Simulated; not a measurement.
# Ge2Sb2Te5 (Cm): a series of runs

The runs below take Ge2Sb2Te5 through single point, relaxation of cell and atoms, with PBE, RPBE+D3(BJ), revPBE.

All numbers are computed with an electronic-structure code; they aren't measurements. Logs are shortened: lines on timing, memory, paths and dates and some standing lists are left out, and cuts for length are marked.

## (1) The structure

The structure is monoclinic, space group Cm (No. 8). The conventional cell has a = 13.678 Å, b = 6.132 Å, c = 9.672 Å, α = 90.00°, β = 134.93°, γ = 90.00°. Around Te (site symmetry m) lie 2 Ge at 2.85 to 3.19 Å and 3 Sb at 3.07 to 3.14 Å. Around Te (site symmetry m) lie 2 Sb at 2.95 to 3.20 Å and 3 Ge at 3.07 to 3.08 Å. Around Te (site symmetry m) lie 3 Ge at 2.82 to 3.07 Å and 2 Sb at 3.14 to 3.19 Å. Te (site symmetry m) has 2 Ge at 2.95 to 3.00 Å and 2 Sb at 3.02 to 3.06 Å as nearest neighbours. Te (site symmetry m) has 3 Sb at 2.98 to 3.07 Å and 2 Ge at 3.05 to 3.20 Å as nearest neighbours. Sb (site symmetry m) has 6 Te at 2.95 to 3.19 Å as nearest neighbours. Sb (site symmetry m) has 6 Te at 2.98 to 3.20 Å as nearest neighbours. Around Ge (site symmetry m) lie 6 Te at 2.82 to 3.19 Å.

The cell comes from a database or a generator and needn't be the stable form of this composition.

## (2) Single point, PBE (strained by +4 %)

File input.yaml:

```yaml
crystal:
  lattice:
    - [6.77781588, -2.92922328, 0.0]
    - [6.90045612, 3.20278872, 0.0]
    - [-6.830977, -0.13661954, 6.847609]
  atoms:
    - { symbol: Te, position: [0.594702, 0.594702, 0.386433] }
    - { symbol: Te, position: [0.795288, 0.795288, 0.196112] }
    - { symbol: Te, position: [0.008324, 0.008324, 0.006435] }
    - { symbol: Te, position: [0.206519, 0.206519, 0.809803] }
    - { symbol: Te, position: [0.399959, 0.399959, 0.597118] }
    - { symbol: Sb, position: [0.901708, 0.901708, 0.587873] }
    - { symbol: Sb, position: [0.11187, 0.11187, 0.417352] }
    - { symbol: Ge, position: [0.284287, 0.284287, 0.18783] }
    - { symbol: Ge, position: [0.497343, 0.497343, 0.011044] }
hamiltonian:
  xc: pbe
  pseudopotentials: { kind: paw }
kpoints:
  mp_grid: { grid: [4, 4, 3] }
scf:
  occupations: { method: fermi_dirac, width: 0.05 }
output:
  forces: true
  stress: true
  eigenvalues: true
```

Potentials or basis: built-in PAW.

On the command line:

```bash
> dft run input.yaml --threads 4 --pin off --max-ram 11264MiB --backend cpu --events-out ev --progress --plain --runs-dir out
```

The log of the run:

```text
Warning: RAYON_NUM_THREADS=4 ignored (pool sized by the plan → 4); use --threads N
Engine: dft, aarch64-unknown-linux-gnu
Pseudopotentials: kind: paw
Pseudopotential: Te, paw, valence charge 16, recommended cutoff 420 eV (normal), Te.paw
Pseudopotential: Sb, paw, valence charge 15, recommended cutoff 420 eV (normal), Sb.paw
Pseudopotential: Ge, paw, valence charge 14, recommended cutoff 420 eV (normal), Ge.paw
Functional definition: PBE
  parameter kappa = 0.804
  parameter beta = 0.06672455060314922
  exchange = pbe_x(kappa = kappa, mu = beta*pi^2/3)
  correlation = pbe_c(beta = beta)
Crystal: 9 atoms, lattice volume = 287.058 Å³
Basis set: ecut = 420 eV, 5631 PW (Γ), exchange–correlation on 100×108×144 points (8 copies of the dense FFT grid, shifted against one another)
Bands: 83, of which v1, the nominal top of the filled ones, is band 69 counted from 1 (68 counted from 0)
Symmetry: 1 space group operations
Space group: P1 (ITA 1), of the structure as read, at distance tolerance 6.6e-5 Å
k-points: 26 of 48 (time reversal used)
Non-local potential: Te, projectors of the file, l = 0: 2, l = 1: 2, l = 2: 2, l = 3: 2
Non-local potential: Sb, projectors of the file, l = 0: 2, l = 1: 2, l = 2: 2, l = 3: 2
Non-local potential: Ge, projectors of the file, l = 0: 2, l = 1: 2, l = 2: 3, l = 3: 1
PAW form: soft (Blöchl's): semilocal exchange-correlation on the pseudo side does not see the compensation charge
PAW one-centre angular grid: Te, 590 points (default); XC on 64 Gauss nodes
PAW one-centre angular grid: Sb, 590 points (default); XC on 64 Gauss nodes
PAW one-centre angular grid: Ge, 590 points (default); XC on 64 Gauss nodes
Initial density: superposition of atomic densities (neutral atoms: chi_scale 0, normalization atom), corrected by the library's trained network
Initial wavefunctions: pseudopotential atomic-orbital guess
Functional: x = pbe(κ = 0.804, μ = 0.2195149727645171), c = pbe(β = 0.06672455060314922)
SCF iter   1: F=—  HF=-56459.281262 eV  |F-HF|=—  |Δ(HF+E_count)|=         —  Δρ=1.64e-3  dr2=2.01e-2  ethr=1.77e-3  ⟨swp⟩=6.4  Hψ=8213  notcnv=0  defer=18
preconditioner: auto → Kerker (q_TF=auto, 2.415 Å⁻¹)  [metal: Δε(μ)=0.125 eV  Ē_g=8.193 eV  σ=0.050 eV  W_gap=0.46  n_scr=66 (ndim 8)  ℏωp=15.2 eV  f_vac=0.052  D(μ)=1.13/eV (n_scr^D=0)]
SCF iter   2: F=—  HF=-56459.274119 eV  |F-HF|=—  |Δ(HF+E_count)|=   7.14e-3  Δρ=9.69e-4  dr2=7.04e-3  ethr=1.46e-5  ⟨swp⟩=3.0  Hψ=4827  notcnv=0  defer=73
SCF iter   3: F=—  HF=-56459.273486 eV  |F-HF|=—  |Δ(HF+E_count)|=   6.33e-4  Δρ=3.54e-4  dr2=4.83e-4  ethr=5.10e-6  ⟨swp⟩=3.0  Hψ=3882  notcnv=0  defer=73
SCF iter   4: F=—  HF=-56459.273284 eV  |F-HF|=—  |Δ(HF+E_count)|=   2.02e-4  Δρ=1.66e-4  dr2=1.23e-4  ethr=3.50e-7  ⟨swp⟩=2.0  Hψ=3171  notcnv=0  defer=73
SCF iter   5: F=—  HF=-56459.273273 eV  |F-HF|=—  |Δ(HF+E_count)|=   1.03e-5  Δρ=7.07e-5  dr2=2.78e-5  ethr=8.89e-8  ⟨swp⟩=2.0  Hψ=3822  notcnv=0  defer=73
SCF iter   6: F=—  HF=-56459.273335 eV  |F-HF|=—  |Δ(HF+E_count)|=   6.14e-5  Δρ=3.93e-5  dr2=9.23e-6  ethr=2.01e-8  ⟨swp⟩=2.0  Hψ=2912  notcnv=0  defer=73
SCF iter   7: F=—  HF=-56459.273335 eV  |F-HF|=—  |Δ(HF+E_count)|=   6.56e-7  Δρ=1.32e-5  dr2=2.21e-6  ethr=6.69e-9  ⟨swp⟩=2.5  Hψ=3473  notcnv=0  defer=73
SCF iter   8: F=—  HF=-56459.273336 eV  |F-HF|=—  |Δ(HF+E_count)|=   9.59e-7  Δρ=6.92e-6  dr2=4.64e-7  ethr=1.60e-9  ⟨swp⟩=2.0  Hψ=2548  notcnv=0  defer=73
SCF iter   9: F=-56459.273337 eV  HF=-56459.273337 eV  |F-HF|=1.52e-8  |Δ(HF+E_count)|=   2.45e-7  Δρ=3.90e-6  dr2=8.52e-8  ethr=7.25e-11  ⟨swp⟩=9.6  Hψ=10571  notcnv=0
SCF 1 converged in 9 iterations: F = -56459.273337 eV  dr2 = 8.52e-8
SCF converged after 9 iterations
Free energy (F): -56459.273337 eV
Harris-Foulkes:  -56459.273337 eV  (|F-HF|=1.52e-8)
Internal energy: -56459.260997 eV  (E = F + TS)
E sigma→0 (E₀):  -56459.267167 eV
Entropy (-TS):   -0.012340 eV (-1.371 meV/atom)
Fermi energy:    8.094524 eV
--- Per-component energies (eV) ---
  E_band       = -2036.067188
  E_kinetic    = 1529.428271
  E_local      = -15136.846864  (includes V_loc(G=0)·N_el)
  E_nonlocal   = -1.214423
  E_hartree    = 7950.889783
  E_xc         = -1046.454934
  E_vxc        = -837.699782  (∫ρ·V_xc dr)
  E_paw        = -36489.582331  (= ΣΔE_a)
  E_vpaw       = -3491.507808  (= ΣTr[D̂ρ^β])
  E_aug_tail   = -0.000310  (compensation charges beyond the density's cutoff)
  E_ewald      = -13265.480189
  E_smearing   = -0.012340  (= −TS)
  E_closure    = -0.000000  (closes the sum)
  Σ components = -56459.273337   (vs F -56459.273337, Δ=0.00e0)
--- Forces (eV/Å), atoms counted from 1 ---
  atom   1  Te     0.03355996     0.07635521     0.02550130
  atom   2  Te     0.05119664    -0.04001326    -0.01639006
  atom   3  Te    -0.00010712     0.06282233    -0.01362991
  atom   4  Te     0.04681323     0.00560071    -0.03058145
  atom   5  Te     0.04327645    -0.01232785    -0.04653185
  atom   6  Sb     0.01345372    -0.01399783    -0.08042507
  atom   7  Sb     0.02197181     0.00076338     0.06545026
  atom   8  Ge    -0.15628843    -0.03228310     0.02634825
  atom   9  Ge    -0.05387259    -0.04691994     0.07025329
  max |Σ_I F_I| component: 5.24e-6 eV/Å
--- Stress (GPa, compression-positive) ---
       -0.208729      -0.580934      -0.097192
       -0.580934      -0.081858       0.004274
       -0.097191       0.004274      -0.136794
  P = ⅓ Tr σ = -0.1425 GPa (-1.425 kbar)
--- Band table (eV; the first three rows and the last of 26) ---
  k-point 0: bands = ["-28.6400", "-28.6256", "-28.6014", "-28.5856", "-28.5721", "-28.5542", "-28.5534", "-28.5442", "-28.5262", "-28.5232", "-28.5072", "-28.5062", "-28.5013", "-28.4961", "-28.4955", "-28.4395", "-28.4374", "-28.4095", "-28.4038", "-28.3993", "-28.2535", "-28.2492", "-28.0903", "-28.0872", "-28.0394", "-21.3052", "-21.3017", "-21.3014", "-21.2944", "-21.2937", "-21.2919", "-21.2902", "-21.2891", "-21.2851", "-21.2832", "-16.5816", "-16.5806", "-16.5760", "-16.5733", "-16.5680", "-16.5635", "-16.5594", "-16.5578", "-16.5551", "-16.5519", "-4.6096", "-2.8149", "-2.7020", "-2.5701", "-2.3340", "-0.9411", "-0.4162", "0.2002", "2.2255", "3.3644", "3.7709", "3.8004", "3.8587", "4.1999", "4.5004", "4.5809", "5.4170", "6.4091", "6.5963", "6.6181", "7.2410", "7.5650", "7.6350", "7.6464", "9.0995", "9.3987", "10.4839", "10.5156", "11.5271", "11.8648", "12.0930", "12.1759", "12.7035", "12.8018", "12.8973", "12.9818", "13.2511", "13.3086"]
  k-point 1: bands = ["-28.6400", "-28.6256", "-28.6014", "-28.5856", "-28.5721", "-28.5542", "-28.5534", "-28.5442", "-28.5262", "-28.5232", "-28.5072", "-28.5062", "-28.5013", "-28.4961", "-28.4955", "-28.4395", "-28.4374", "-28.4095", "-28.4038", "-28.3993", "-28.2535", "-28.2492", "-28.0903", "-28.0872", "-28.0394", "-21.3052", "-21.3017", "-21.3014", "-21.2944", "-21.2937", "-21.2919", "-21.2902", "-21.2891", "-21.2851", "-21.2832", "-16.5816", "-16.5806", "-16.5760", "-16.5733", "-16.5680", "-16.5635", "-16.5594", "-16.5578", "-16.5551", "-16.5519", "-4.3869", "-3.4054", "-2.7252", "-2.5230", "-2.3416", "-0.8210", "0.0349", "0.5414", "1.7437", "3.0934", "3.1465", "3.7392", "3.8479", "4.6233", "5.0763", "5.5046", "5.5964", "5.7951", "6.4301", "6.5392", "7.0520", "7.3660", "7.4454", "7.8177", "9.3159", "9.5507", "10.0615", "10.4618", "10.8818", "11.1226", "11.6218", "11.8308", "12.4886", "12.6538", "12.9640", "13.1259", "13.1507", "13.5204"]
  k-point 2: bands = ["-28.6398", "-28.6256", "-28.6013", "-28.5854", "-28.5721", "-28.5542", "-28.5533", "-28.5442", "-28.5262", "-28.5232", "-28.5072", "-28.5062", "-28.5013", "-28.4961", "-28.4955", "-28.4395", "-28.4374", "-28.4095", "-28.4038", "-28.3993", "-28.2535", "-28.2492", "-28.0903", "-28.0872", "-28.0394", "-21.3055", "-21.3021", "-21.3013", "-21.2947", "-21.2937", "-21.2920", "-21.2902", "-21.2891", "-21.2850", "-21.2832", "-16.5817", "-16.5806", "-16.5760", "-16.5733", "-16.5680", "-16.5635", "-16.5594", "-16.5578", "-16.5551", "-16.5519", "-4.3459", "-2.8782", "-2.7664", "-2.6913", "-2.3842", "-1.2024", "-0.6079", "0.0255", "1.5386", "3.5364", "4.0374", "4.3641", "4.5686", "4.9578", "5.0935", "5.4146", "5.8437", "5.9799", "6.3205", "6.5889", "6.8726", "7.1947", "7.7427", "7.8788", "9.2556", "9.4730", "9.7135", "10.2876", "10.7185", "10.8109", "11.0924", "11.2667", "11.8966", "11.9653", "12.3153", "12.8333", "13.2041", "13.2965"]
  k-point 25: bands = ["-28.6400", "-28.6256", "-28.6014", "-28.5856", "-28.5721", "-28.5542", "-28.5534", "-28.5442", "-28.5262", "-28.5232", "-28.5072", "-28.5062", "-28.5013", "-28.4961", "-28.4955", "-28.4395", "-28.4374", "-28.4095", "-28.4038", "-28.3993", "-28.2535", "-28.2492", "-28.0903", "-28.0872", "-28.0394", "-21.3057", "-21.3019", "-21.3007", "-21.2944", "-21.2936", "-21.2919", "-21.2905", "-21.2892", "-21.2848", "-21.2830", "-16.5820", "-16.5803", "-16.5760", "-16.5733", "-16.5680", "-16.5635", "-16.5594", "-16.5578", "-16.5551", "-16.5519", "-4.1548", "-3.6715", "-2.8300", "-2.5490", "-2.4305", "-0.5718", "0.0559", "0.8693", "1.4023", "2.9527", "3.2532", "3.9920", "4.4348", "4.5459", "4.7226", "5.3519", "5.5441", "5.6609", "6.0835", "6.7439", "7.1828", "7.3096", "7.4744", "7.8950", "8.7437", "9.2205", "10.2114", "10.7218", "11.0277", "11.4145", "11.7275", "11.9746", "12.1868", "12.3426", "12.4677", "12.8611", "13.0562", "13.2263"]
```

It took 16 s on 4 threads of Arm Neoverse V2, shared host; peak memory 1.1 GiB.

Results:

- Free energy: -56459.2733 eV
- Pressure: -0.1 GPa
- Largest force: 0.162 eV/Å
- Band gap on the k mesh: none (metal or under the smearing width)

Forces on the atoms (eV/Å):
```
Te   0.034  0.076  0.026
Te   0.051 -0.040 -0.016
Te   0.000  0.063 -0.014
Te   0.047  0.006 -0.031
Te   0.043 -0.012 -0.047
Sb   0.013 -0.014 -0.080
Sb   0.022  0.001  0.065
Ge  -0.156 -0.032  0.026
Ge  -0.054 -0.047  0.070
```

Levels at points of the mesh, in eV from the Fermi level:
| k point | band 65 | band 66 | band 67 | band 68 | band 69 | band 70 | band 71 | band 72 | band 73 | band 74 |
| --- | --- | --- | --- | --- | --- | --- | --- | --- | --- | --- |
| (0.00, 0.00, 0.00) | -1.48 | -0.85 | -0.53 | -0.46 | -0.45 | 1.00 | 1.30 | 2.39 | 2.42 | 3.43 |
| (0.00, -0.50, 0.00) | -1.10 | -0.76 | -0.70 | -0.57 | -0.09 | -0.06 | 0.52 | 0.65 | 1.10 | 1.31 |
| (-0.50, 0.00, 0.00) | -0.91 | -0.88 | -0.77 | -0.58 | -0.01 | 0.09 | 0.53 | 0.66 | 1.14 | 1.29 |
| (-0.50, -0.50, 0.00) | -2.34 | -2.28 | -0.95 | -0.83 | -0.78 | 2.09 | 2.59 | 2.77 | 3.02 | 3.23 |

## (3) Relaxation of cell and atoms, RPBE+D3(BJ)

Edit input.yaml of step 2 so:

```diff
@@ -2,5 +2,5 @@
   lattice:
-    - [6.77781588, -2.92922328, 0.0]
-    - [6.90045612, 3.20278872, 0.0]
-    - [-6.830977, -0.13661954, 6.847609]
+    - [6.839136, -3.066006, 0.0]
+    - [6.839136, 3.066006, 0.0]
+    - [-6.830977, 0.0, 6.847609]
   atoms:
@@ -16,6 +16,7 @@
 hamiltonian:
-  xc: pbe
+  xc: rpbe
   pseudopotentials: { kind: paw }
+  dispersion: d3bj
 kpoints:
-  mp_grid: { grid: [4, 4, 3] }
+  mp_grid: { grid: [5, 5, 4] }
 scf:
@@ -26 +27,9 @@
   eigenvalues: true
+  write_density: true
+  write_potential: true
+  elf: true
+  volumetric_format: npy
+relax:
+  f_tol: 0.01
+  max_steps: 40
+  cell: { stress_tol: 0.05 }
```

Potentials or basis: built-in PAW.

On the command line:

```bash
> dft run input.yaml --threads 4 --pin off --max-ram 11264MiB --backend cpu --events-out ev --progress --plain --runs-dir out
```

Run time: 9.5 min. Hardware: 4 threads of Arm Neoverse V2, shared host; peak memory 1.4 GiB.

It converged, with:

```
Free energy                            : -56553.3285 eV
Relaxed volume                         : 19.42 Å³/atom
Relaxed cell                           : a = 7.613 Å, b = 7.613 Å, c = 8.846 Å, α = 141.22°, β = 141.22°, γ = 36.70°
Space group after relaxing (to 0.05 Å) : Cm (No. 8)
Energy gained by relaxing              : 637.3 meV/atom
Ionic steps                            : 25
Pressure after relaxing                : 0.0 GPa
Largest force after relaxing           : 0.008 eV/Å
Band gap on the k mesh                 : none (metal or under the smearing width)
```

Forces in eV/Å, atoms in the order of the input:
```
Te  -0.008  0.000  0.002
Te   0.002  0.000 -0.004
Te  -0.003  0.000  0.003
Te   0.005  0.000  0.001
Te   0.001  0.000  0.000
Sb   0.001  0.000  0.001
Sb   0.004  0.000  0.000
Ge   0.002  0.000 -0.002
Ge  -0.003  0.000  0.000
```

The path:
| step | energy change (eV) | largest force (eV/Å) | volume (Å³) |
| --- | --- | --- | --- |
| 1 | 0.0000 | 1.1488 | 287.17 |
| 2 | -1.7044 | 1.5109 | 248.55 |
| 3 | -2.5256 | 1.7182 | 217.12 |
| 4 | -3.1433 | 0.6297 | 212.55 |
| 5 | -3.3793 | 0.1623 | 207.69 |
| 6 | -3.4722 | 0.3031 | 199.46 |
| 7 | -3.6372 | 0.4511 | 194.09 |
| 8 | -3.8621 | 0.7442 | 188.22 |
| 9 | -4.1523 | 0.5335 | 186.80 |
| 10 | -4.2707 | 0.6900 | 180.98 |
| 11 | -4.3723 | 0.5763 | 183.64 |
| 12 | -4.4885 | 0.2972 | 181.07 |
| 13 | -4.5934 | 0.5136 | 177.58 |
| 14 | -4.8014 | 0.4075 | 177.78 |
| 15 | -5.0783 | 0.7152 | 176.31 |
| 16 | -5.3724 | 1.0630 | 175.17 |
| 17 | -5.4977 | 0.7508 | 177.45 |
| 18 | -5.7051 | 0.3836 | 173.11 |
| 19 | -5.7322 | 0.1453 | 176.30 |
| 20 | -5.7440 | 0.0498 | 174.65 |
| 21 | -5.7443 | 0.0644 | 174.57 |
| 22 | -5.7459 | 0.0094 | 174.83 |
| 23 | -5.7356 | 0.0097 | 174.83 |
| 24 | -5.7356 | 0.0082 | 174.80 |
| 25 | -5.7356 | 0.0082 | 174.80 |

Final structure:
```xyz
9
Lattice="7.2257 -2.3964 -0.0283 7.2257 2.3964 -0.0283 -7.2454 0.0000 5.0757" Properties=species:S:1:pos:R:3 pbc="T T T"
Te    4.3419    0.0000    2.3355
Te   11.5555    0.0000    0.6276
Te   -0.3523    0.0000   -0.9129
Te   -2.9183    0.0000    4.0482
Te    1.8044    0.0000    4.1090
Sb    9.0559    0.0000    2.2075
Sb   -0.4215    0.0000    2.2631
Ge    1.9887    0.0000    0.6926
Ge    6.6758    0.0000    0.6568
```

Levels at points of the mesh, in eV from the Fermi level:
```csv
k point,band 66,band 67,band 68,band 69,band 70,band 71,band 72,band 73
"(0.00, 0.00, 0.00)",-2.08,-1.90,-1.70,-1.40,-1.39,1.71,1.87,2.06
"(0.00, 0.00, -0.50)",-1.71,-1.58,-1.51,-1.37,-0.88,-0.62,-0.17,0.60
```

Caveat: the volume moved by over 15 %; the plane-wave basis is chosen anew once the cell has moved, so the energies of steps on either side of that aren't comparable; pairwise dispersion overbinds metals, which lowers pressure and volume; the PAW data sets come from PBE, with cores solved anew for the run's functional, which leaves a small shift of forces and pressure. The run has no spin-orbit coupling, so splittings on Sb, Te are missing.

(Part 1 of 2 ends here.)
